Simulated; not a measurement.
# MnV: what changed settings do

Aim: change settings of a sound input for MnV at random, sound and unsound, see how each run ends, and step back from each failure until it runs.

Method: DFT PBE, scalar-relativistic, plane waves, PAW for the reference; the trials change it, as their inputs show.

4 further runs of the same task are left out: 1 for a known fault of the program, 1 that didn't finish, 2 set aside as unsound or not needed.

### Step 1. Starting point

Symmetry: Pm-3m, No. 221, cubic system. Conventional cell: a = 2.900 Å, b = 2.900 Å, c = 2.900 Å, α = 90.00°, β = 90.00°, γ = 90.00°. Mn (site symmetry m-3m) is surrounded by 8 V at 2.51 Å. V (site symmetry m-3m) is surrounded by 8 Mn at 2.51 Å.

Coordinates:

```
CELL_PARAMETERS angstrom
2.90000 0.00000 0.00000
0.00000 2.90000 0.00000
0.00000 0.00000 2.90000
ATOMIC_POSITIONS crystal
Mn 0.00000 0.00000 0.00000
V 0.50000 0.50000 0.50000
```

Source of the structure: the Crystallography Open Database. It is taken as it stands there.

### Step 2. Reference input and run

input.yaml

```yaml
crystal:
  lattice:
    - [2.9, 0.0, 0.0]
    - [0.0, 2.9, 0.0]
    - [0.0, 0.0, 2.9]
  atoms:
    - { symbol: Mn, position: [0.0, 0.0, 0.0], spin: 4.0 }
    - { symbol: V, position: [0.5, 0.5, 0.5], spin: 2.0 }
basis:
  ecutwfc: 420
kpoints:
  mp_grid: { grid: [6, 6, 6] }
hamiltonian:
  xc: pbe
scf:
  occupations: { method: gaussian, width: 0.1 }
  lower_state_search: "off"
output:
  forces: true
  stress: true
  eigenvalues: true
  populations: true
magnetization:
  spin_polarized: true
```

Started as:

```bash
$ dft run input.yaml --threads 1 --pin off --max-ram 1331MiB --backend cpu --events-out ev --progress --plain --runs-dir out
```

The program printed, cut to the lines that bear on the results:

```text
Warning: RAYON_NUM_THREADS=1 ignored (pool sized by the plan → 1); use --threads N
[...]
Pseudopotentials: kind: paw
Pseudopotential: Mn, paw, valence charge 15, recommended cutoff 420 eV (normal), Mn.paw
Pseudopotential: V, paw, valence charge 13, recommended cutoff 420 eV (normal), V.paw
Functional definition: PBE
[...]
Crystal: 2 atoms, lattice volume = 24.389 Å³
Basis set: ecut = 420 eV, 461 PW (Γ), exchange–correlation on 40×40×40 points (8 copies of the dense FFT grid, shifted against one another)
Bands: 21, of which v1, the nominal top of the filled ones, is band 14 counted from 1 (13 counted from 0)
Symmetry: 48 space group operations
Space group: Pm-3m (ITA 221), of the structure as read, at distance tolerance 2.9e-5 Å
Magnetic group: BNS 221.92 (UNI 1594), of the structure as read, at distance tolerance 2.9e-5 Å
k-points: 20 of 216
[...]
Starting moments: Σ|m| = 6 μB on 2 of 2 sites
[...]
SCF iter   1: F=—  HF=-6809.762458 eV  |F-HF|=—  |Δ(HF+E_count)|=         —  Δρ=1.98e-1 (↑1.98e-1 ↓1.42e-1)  dr2=2.98e0  dr2_m=6.03e0  M=2.458 μB ∫|m|=2.486 μB  β_m=0.30  ethr=3.10e-3  ⟨swp⟩=4.0  Hψ=2981  notcnv=0
[...]
spin-set hold released at iteration 11 (site moments contracting): the magnetisation degrees of freedom join the quasi-Newton model from the next iteration; the mixer history was flushed
[...]
SCF iter  25: F=-6811.819232 eV  HF=-6811.819232 eV  |F-HF|=6.55e-10  |Δ(HF+E_count)|=   3.97e-9  Δρ=1.09e-6 (↑1.09e-6 ↓4.73e-7)  dr2=7.26e-10  dr2_m=2.59e-11  M=0.000 μB ∫|m|=0.000 μB  ethr=2.53e-10  ⟨swp⟩=1.9  Hψ=2141  notcnv=0
WARN: the starting moments were not kept: the SCF closed with an absolute magnetisation of 5.4e-5 μB, where they sum to 6 μB in size (2 sites). That is at most 0.1 of that sum. Measured as dr2_m measures the in/out step, that magnetisation stands 1.5e-9 eV from none, at or under the [...]
SCF converged after 25 iterations
Magnetization: 0.0000 μB (14.0000 up, 14.0000 down)
Absolute magnetization: 0.0001 μB (∫|ρ↑−ρ↓|, with the PAW one-centre terms)
Spin contamination: 0.0000 ħ² per cell (⟨S²⟩ above its minimum at these occupations)
Per-site moments (μB) at R_I (Å): [(2.6930045683900122e-5, 1.0359828892771348), (-2.297311730264328e-5, 1.0359828892771348)]
Free energy (F): -6811.819232 eV
[...]
E sigma→0 (E₀):  -6811.818515 eV
Entropy (-TS):   -0.001436 eV (-0.718 meV/atom)
Fermi energy:    18.307272 eV
[...]
--- Forces (eV/Å), atoms counted from 1 ---
  atom   1  Mn    -0.00000000     0.00000000     0.00000000
  atom   2  V      0.00000000    -0.00000000     0.00000000
[...]
--- Stress (GPa, compression-positive) ---
       -6.481449      -0.000000       0.000000
        0.000000      -6.481449      -0.000000
        0.000000      -0.000000      -6.481449
  P = ⅓ Tr σ = -6.4814 GPa (-64.814 kbar)
--- Band table (eV; the first three rows and the last of 40) ---
  k-point 0 ↑: bands = ["-60.8302", "-46.0151", "-29.5498", "-29.5498", "-29.5498", "-19.7247", "-19.7247", "-19.7247", "10.6816", "14.3547", "14.3547", "17.4712", "17.4712", "17.4712", "19.5058", "19.5058", "20.8966", "20.8966", "20.8966", "28.4473", "28.4473"]
[...]
--- Löwdin populations: 2 sites ---
  site symbol       q [e]    m [muB]
     0     Mn     14.9123     0.0000
     1      V     12.7405    -0.0000
  spilling = 0.012399 (of n_electrons = 28.000000)
```

Run time: 4 s. Hardware: 1 thread of an Arm CPU, shared host; peak memory 0.28 GiB.

By site:

| atom | Löwdin electrons |
| --- | --- |
| Mn1 | 14.91 |
| V2 | 12.74 |

The Löwdin counts miss 0.35 of the 28 electrons, which the atomic orbitals do not span, so they are no charges.

Read-out: -3405.9093 eV/atom at zero smearing, pressure -6.48 GPa and no gap on the mesh. The moments have vanished. The log warns that the count of filled bands differs between k-points; that the starting moments were lost.

These settings were drawn at random to show what each does; none of the numbers is a converged property of the crystal. Energies are extrapolated to zero smearing. Many trials also carry a cap on SCF cycles, which stays when other changes are undone.

### Step 3. Trial 1

input.yaml

```yaml
crystal:
  lattice:
    - [2.9, 0.0, 0.0]
    - [0.0, 2.9, 0.0]
    - [0.0, 0.0, 2.9]
  atoms:
    - { symbol: Mn, position: [0.0, 0.0, 0.0] }
    - { symbol: V, position: [0.5, 0.5] }
basis:
  ecutwfc: "29 Ry"
kpoints:
  mp_grid: { grid: [6, 6, 6] }
hamiltonian:
  xc: pbe
scf:
  occupations: { method: gaussian, width: 0.1 }
  n_extra_bands: 2000
  max_iter: 63
output:
  forces: true
  stress: true
  eigenvalues: true
```

Started as:

```bash
$ dft run input.yaml --threads 1 --pin off --max-ram 1331MiB --backend cpu --events-out ev --progress --plain --runs-dir out
```

The program printed:

```text
Error: YAML parse error: error: line 8 column 20: invalid length 2, expected an array of length 3
  --> <input>:8:20
   |
 6 |   atoms:
 7 |     - { symbol: Mn, position: [0.0, 0.0, 0.0] }
 8 |     - { symbol: V, position: [0.5, 0.5] }
   |                    ^ invalid length 2, expected an array of length 3
 9 | basis:
10 |   ecutwfc: "29 Ry"
   |
```

Run time: 0.01 s. Hardware: 1 thread, shared host; peak memory 0.05 GiB.

The program refuses the input.

### Step 4. Trial 1, with the structure set back

Changes to input.yaml since step 3:

```diff
@@ -7,3 +7,3 @@
     - { symbol: Mn, position: [0.0, 0.0, 0.0] }
-    - { symbol: V, position: [0.5, 0.5] }
+    - { symbol: V, position: [0.5, 0.5, 0.5] }
 basis:
```

Started as:

```bash
$ dft run input.yaml --threads 1 --pin off --max-ram 1331MiB --backend cpu --events-out ev --progress --plain --runs-dir out
```

The program printed:

```text
Error: inconsistent input (scf.n_extra_bands, basis.ecutwfc, kpoints): n_bands = 2014 exceeds the smallest per-k basis n_pw = 418 (k-point 3, counted from 0 among those solved) — raise basis.ecutwfc or lower scf.n_extra_bands
```

Wall time 0.06 s (1 thread, shared host); peak memory 0.07 GiB.

The program refuses the input.

### Step 5. Trial 1, with the band count set back

Changes to input.yaml since step 4:

```diff
@@ -16,3 +16,2 @@
   occupations: { method: gaussian, width: 0.1 }
-  n_extra_bands: 2000
   max_iter: 63
```

Started as:

```bash
$ dft run input.yaml --threads 1 --pin off --max-ram 1331MiB --backend cpu --events-out ev --progress --plain --runs-dir out
```

The program printed, cut to the lines that bear on the results:

```text
Warning: basis.ecutwfc = 394.565100566826 eV is below the records' recommended 420 eV, and the density's cutoff is lower with it unless basis.ecutrho_ratio is high enough to keep the records' density cutoff: compare with a run at a higher cutoff
Warning: RAYON_NUM_THREADS=1 ignored (pool sized by the plan → 1); use --threads N
[...]
Pseudopotentials: kind: paw
Pseudopotential: Mn, paw, valence charge 15, recommended cutoff 420 eV (normal), Mn.paw
Pseudopotential: V, paw, valence charge 13, recommended cutoff 420 eV (normal), V.paw
Functional definition: PBE
[...]
Crystal: 2 atoms, lattice volume = 24.389 Å³
Basis set: ecut = 394.565100566826 eV, 461 PW (Γ), exchange–correlation on 40×40×40 points (8 copies of the dense FFT grid, shifted against one another)
Bands: 18, of which v1, the nominal top of the filled ones, is band 14 counted from 1 (13 counted from 0)
Symmetry: 48 space group operations
Space group: Pm-3m (ITA 221), of the structure as read, at distance tolerance 2.9e-5 Å
k-points: 20 of 216
[...]
SCF iter   1: F=—  HF=-6811.818136 eV  |F-HF|=—  |Δ(HF+E_count)|=         —  Δρ=5.98e-3  dr2=7.88e-3  ethr=1.77e-3  ⟨swp⟩=3.5  Hψ=1276  notcnv=0
[...]
SCF iter   6: F=-6811.817552 eV  HF=-6811.817552 eV  |F-HF|=2.27e-11  |Δ(HF+E_count)|=   1.50e-8  Δρ=1.18e-6  dr2=1.49e-10  ethr=1.88e-10  ⟨swp⟩=2.2  Hψ=1281  notcnv=0
[...]
SCF converged after 6 iterations
Free energy (F): -6811.817552 eV
[...]
E sigma→0 (E₀):  -6811.816831 eV
Entropy (-TS):   -0.001442 eV (-0.721 meV/atom)
Fermi energy:    18.307435 eV
[...]
--- Forces (eV/Å), atoms counted from 1 ---
  atom   1  Mn    -0.00000000     0.00000000     0.00000000
  atom   2  V      0.00000000    -0.00000000    -0.00000000
[...]
--- Stress (GPa, compression-positive) ---
       -6.470440       0.000000       0.000000
        0.000000      -6.470440       0.000000
        0.000000       0.000000      -6.470440
  P = ⅓ Tr σ = -6.4704 GPa (-64.704 kbar)
--- Band table (eV; the first three rows and the last of 20) ---
  k-point 0: bands = ["-60.8302", "-46.0151", "-29.5498", "-29.5498", "-29.5498", "-19.7249", "-19.7249", "-19.7249", "10.6817", "14.3547", "14.3547", "17.4712", "17.4712", "17.4712", "19.5056", "19.5056", "20.8965", "20.8965"]
[...]
```

It took 0.84 s on 1 thread of an Arm CPU, shared host; peak memory 0.27 GiB.

The run converges in 6 SCF iterations on 20 irreducible k-points: energy 0.84 meV per atom above the reference, pressure -6.47 GPa, no gap on the mesh. It warns that the cutoff lies under the recommended one.

### Step 6. Trial 2

input.yaml

```yaml
crystal:
  lattice:
    - [2.9, 0.0, 0.0]
    - [0.0, 2.9, 0.0]
    - [0.0, 0.0, 2.9]
  atoms:
    - { symbol: Mn, position: [0.0, 0.0, 0.0] }
    - { symbol: V, position: [0.5, 0.5, 0.5] }
basis:
  ecutwfc: 420
kpoints:
  mp_grid: { grid: [6, 6, 6] }
hamiltonian:
  xc: pbe
scf:
  occupations: { method: tetrahedron }
  mixing: { beta: 0.48, preconditioner: kerker_dos, globalisation: backtrack }
  initial_density: { chi_scale: 0, normalization: atom }
  max_iter: 57
output:
  forces: true
  stress: true
  eigenvalues: true
```

Started as:

```bash
$ dft run input.yaml --threads 1 --pin off --max-ram 1331MiB --backend cpu --events-out ev --progress --plain --runs-dir out
```

The program printed, cut to the lines that bear on the results:

```text
Warning: output.forces, output.stress, relax.cell or npt_langevin: where a Kohn–Sham band that disperses or a degenerate level is filled in part under the method tetrahedron, the forces or the stress that this run publishes need not agree with its energy (scf.occupations.method in the [...]
Warning: RAYON_NUM_THREADS=1 ignored (pool sized by the plan → 1); use --threads N
[...]
Pseudopotentials: kind: paw
Pseudopotential: Mn, paw, valence charge 15, recommended cutoff 420 eV (normal), Mn.paw
Pseudopotential: V, paw, valence charge 13, recommended cutoff 420 eV (normal), V.paw
Functional definition: PBE
[...]
Crystal: 2 atoms, lattice volume = 24.389 Å³
Basis set: ecut = 420 eV, 461 PW (Γ), exchange–correlation on 40×40×40 points (8 copies of the dense FFT grid, shifted against one another)
Bands: 18, of which v1, the nominal top of the filled ones, is band 14 counted from 1 (13 counted from 0)
Symmetry: 48 space group operations
Space group: Pm-3m (ITA 221), of the structure as read, at distance tolerance 2.9e-5 Å
k-points: 20 of 216
[...]
SCF iter  12: F=-6811.804338 eV  HF=-6811.804338 eV  |F-HF|=6.16e-9  |Δ(HF+E_count)|=   4.14e-7  Δρ=5.33e-6  dr2=8.06e-9  ethr=1.07e-10  ⟨swp⟩=2.0  Hψ=1211  notcnv=0
[...]
SCF converged after 12 iterations
Stability not checked: this state was not tested for a lower state beside it, because cold or Methfessel-Paxton smearing, or corrected tetrahedra, fill the levels in a way that the test cannot read (fill_not_monotonic; see scf.lower_state_search)
Free energy (F): -6811.804338 eV
[...]
E sigma→0 (E₀):  -6811.804338 eV
Entropy (-TS):   -0.003089 eV (-1.545 meV/atom)
Fermi energy:    18.398457 eV
[...]
--- Forces (eV/Å), atoms counted from 1 ---
  atom   1  Mn    -0.00000000     0.00000000    -0.00000000
  atom   2  V      0.00000000     0.00000000     0.00000000
[...]
--- Stress (GPa, compression-positive) ---
       -6.212057       0.000000       0.000000
       -0.000000      -6.212057       0.000000
        0.000000       0.000000      -6.212057
  P = ⅓ Tr σ = -6.2121 GPa (-62.121 kbar)
--- Band table (eV; the first three rows and the last of 20) ---
  k-point 0: bands = ["-60.8263", "-46.0214", "-29.5460", "-29.5460", "-29.5460", "-19.7307", "-19.7307", "-19.7307", "10.6816", "14.3548", "14.3548", "17.4720", "17.4720", "17.4720", "19.5050", "19.5050", "20.8938", "20.8938"]
[...]
```

Run time: 1.9 s. Hardware: 1 thread of an Arm CPU, shared host; peak memory 0.25 GiB.

The run converges in 12 SCF iterations on 20 irreducible k-points: energy 7.09 meV per atom above the reference, pressure -6.21 GPa, no gap on the mesh. It warns that forces and stress under tetrahedra may miss the energy's slope.

### Step 7. Trial 3

input.yaml

```yaml
crystal:
  lattice:
    - [2.9, 0.0, 0.0]
    - [0.0, 2.9, 0.0]
    - [0.0, 0.0, 2.9]
  atoms:
    - { symbol: Mn, position: [0.0, 0.0, 0.0] }
    - { symbol: V, position: [0.5, 0.5, 0.5] }
basis:
  ecutwfc: "12 Ha"
kpoints:
  mp_grid: { grid: [6, 6, 6] }
hamiltonian:
  xc: lda
  dispersion: d3bj
scf:
  occupations: { method: gaussian, width: 0.1 }
output:
  forces: true
  stress: true
  eigenvalues: true
accuracy: high
magnetization:
  spin_polarized: true
  initial_magnetization: 4.0
```

Started as:

```bash
$ dft run input.yaml --threads 1 --pin off --max-ram 1331MiB --backend cpu --events-out ev --progress --plain --runs-dir out
```

The program printed, cut to the lines that bear on the results:

```text
Warning: basis.ecutwfc = 326.536634951856 eV is below the records' recommended 420 eV, and the density's cutoff is lower with it unless basis.ecutrho_ratio is high enough to keep the records' density cutoff: compare with a run at a higher cutoff
Warning: the engine holds no damping parameters fitted to this dispersion correction and functional, so the run takes those fitted to pbe (hamiltonian.dispersion, under Limitations)
Warning: RAYON_NUM_THREADS=1 ignored (pool sized by the plan → 1); use --threads N
[...]
Pseudopotentials: kind: paw
Pseudopotential: Mn, paw, valence charge 15, recommended cutoff 420 eV (normal), Mn.paw
Pseudopotential: V, paw, valence charge 13, recommended cutoff 420 eV (normal), V.paw
Functional definition: SPW92
[...]
Crystal: 2 atoms, lattice volume = 24.389 Å³
Basis set: ecut = 326.536634951856 eV, 341 PW (Γ)
Bands: 20, of which v1, the nominal top of the filled ones, is band 14 counted from 1 (13 counted from 0)
Symmetry: 48 space group operations
Space group: Pm-3m (ITA 221), of the structure as read, at distance tolerance 2.9e-5 Å
Magnetic group: BNS 221.92 (UNI 1594), of the structure as read, at distance tolerance 2.9e-5 Å
k-points: 20 of 216
[...]
Starting moments: Σ|m| = 4 μB on 2 of 2 sites
[...]
WARN: the starting moments were not kept: the SCF closed with an absolute magnetisation of 3.6e-8 μB, where they sum to 4 μB in size (2 sites). That is at most 0.1 of that sum. Measured as dr2_m measures the in/out step, that magnetisation stands 5.3e-16 eV from none, at or under the [...]
SCF converged after 15 iterations
Magnetization: -0.0000 μB (14.0000 up, 14.0000 down)
Absolute magnetization: 0.0000 μB (∫|ρ↑−ρ↓|, with the PAW one-centre terms)
Spin contamination: 0.0000 ħ² per cell (⟨S²⟩ above its minimum at these occupations)
Per-site moments (μB) at R_I (Å): [(-1.4058772757575308e-8, 1.0359828892771348), (1.6992679271262257e-8, 1.0359828892771348)]
Free energy (F): -6703.153681 eV
[...]
E sigma→0 (E₀):  -6703.152236 eV
Entropy (-TS):   -0.002890 eV (-1.445 meV/atom)
Fermi energy:    17.963660 eV
[...]
--- Forces (eV/Å), atoms counted from 1 ---
  atom   1  Mn    -0.00000000     0.00000000     0.00000000
  atom   2  V      0.00000000    -0.00000000    -0.00000000
[...]
--- Stress (GPa, compression-positive) ---
      -28.722947      -0.000000      -0.000000
        0.000000     -28.722947       0.000000
        0.000000       0.000000     -28.722947
  P = ⅓ Tr σ = -28.7229 GPa (-287.229 kbar)
--- Band table (eV; the first three rows and the last of 40) ---
[... band rows left out ...]
[...]
```

It took 3.5 s on 1 thread of an Arm CPU, shared host; peak memory 0.29 GiB.

The run converges in 15 SCF iterations on 20 irreducible k-points: pressure -28.72 GPa, no gap on the mesh, cell moment 0.00 μB. It warns that the cutoff lies under the recommended one; that the dispersion damping parameters are borrowed; that the count of filled bands differs between k-points; that the starting moments were lost.

### Step 8. Trial 4

input.yaml

```yaml
crystal:
  lattice:
    - [2.9, 0.0, 0.0]
    - [0.0, 2.9, 0.0]
    - [0.0, 0.0, 2.9]
  atoms:
    - { symbol: Mn, position: [0.0, 0.0, 0.0] }
    - { symbol: V, position: [0.5, 0.5, 0.5] }
basis:
  ecutwfc: 420
kpoints:
  mp_grid: { grid: [6, 6, 6] }
hamiltonian:
  xc: pbe
  dispersion: d3bjatm
scf:
  occupations: { method: gaussian, width: 0.1 }
  mixing: { beta: 0.69, ndim: 3, preconditioner: ldos }
  initial_density: { chi_scale: 0, normalization: atom }
  max_iter: 63
output:
  forces: true
  stress: true
  eigenvalues: true
```

Started as:

```bash
$ dft run input.yaml --threads 1 --pin off --max-ram 1331MiB --backend cpu --events-out ev --progress --plain --runs-dir out
```

The program printed, cut to the lines that bear on the results:

```text
[...]
SCF converged after 13 iterations
Free energy (F): -6812.750634 eV
[...]
E sigma→0 (E₀):  -6812.749916 eV
Entropy (-TS):   -0.001436 eV (-0.718 meV/atom)
Fermi energy:    18.307265 eV
[...]
--- Forces (eV/Å), atoms counted from 1 ---
  atom   1  Mn    -0.00000000     0.00000000     0.00000000
  atom   2  V      0.00000000     0.00000000     0.00000000
[...]
--- Stress (GPa, compression-positive) ---
      -12.168561      -0.000000       0.000000
        0.000000     -12.168561       0.000000
        0.000000       0.000000     -12.168561
  P = ⅓ Tr σ = -12.1686 GPa (-121.686 kbar)
--- Band table (eV; the first three rows and the last of 20) ---
  k-point 0: bands = ["-60.8302", "-46.0151", "-29.5498", "-29.5498", "-29.5498", "-19.7247", "-19.7247", "-19.7247", "10.6816", "14.3547", "14.3547", "17.4712", "17.4712", "17.4712", "19.5058", "19.5058", "20.8966", "20.8966"]
[...]
```

Wall time 1.5 s (1 thread of an Arm CPU, shared host); peak memory 0.25 GiB.

The run converges in 13 SCF iterations on 20 irreducible k-points: pressure -12.17 GPa, no gap on the mesh.

(Part 1 of 2 ends here.)
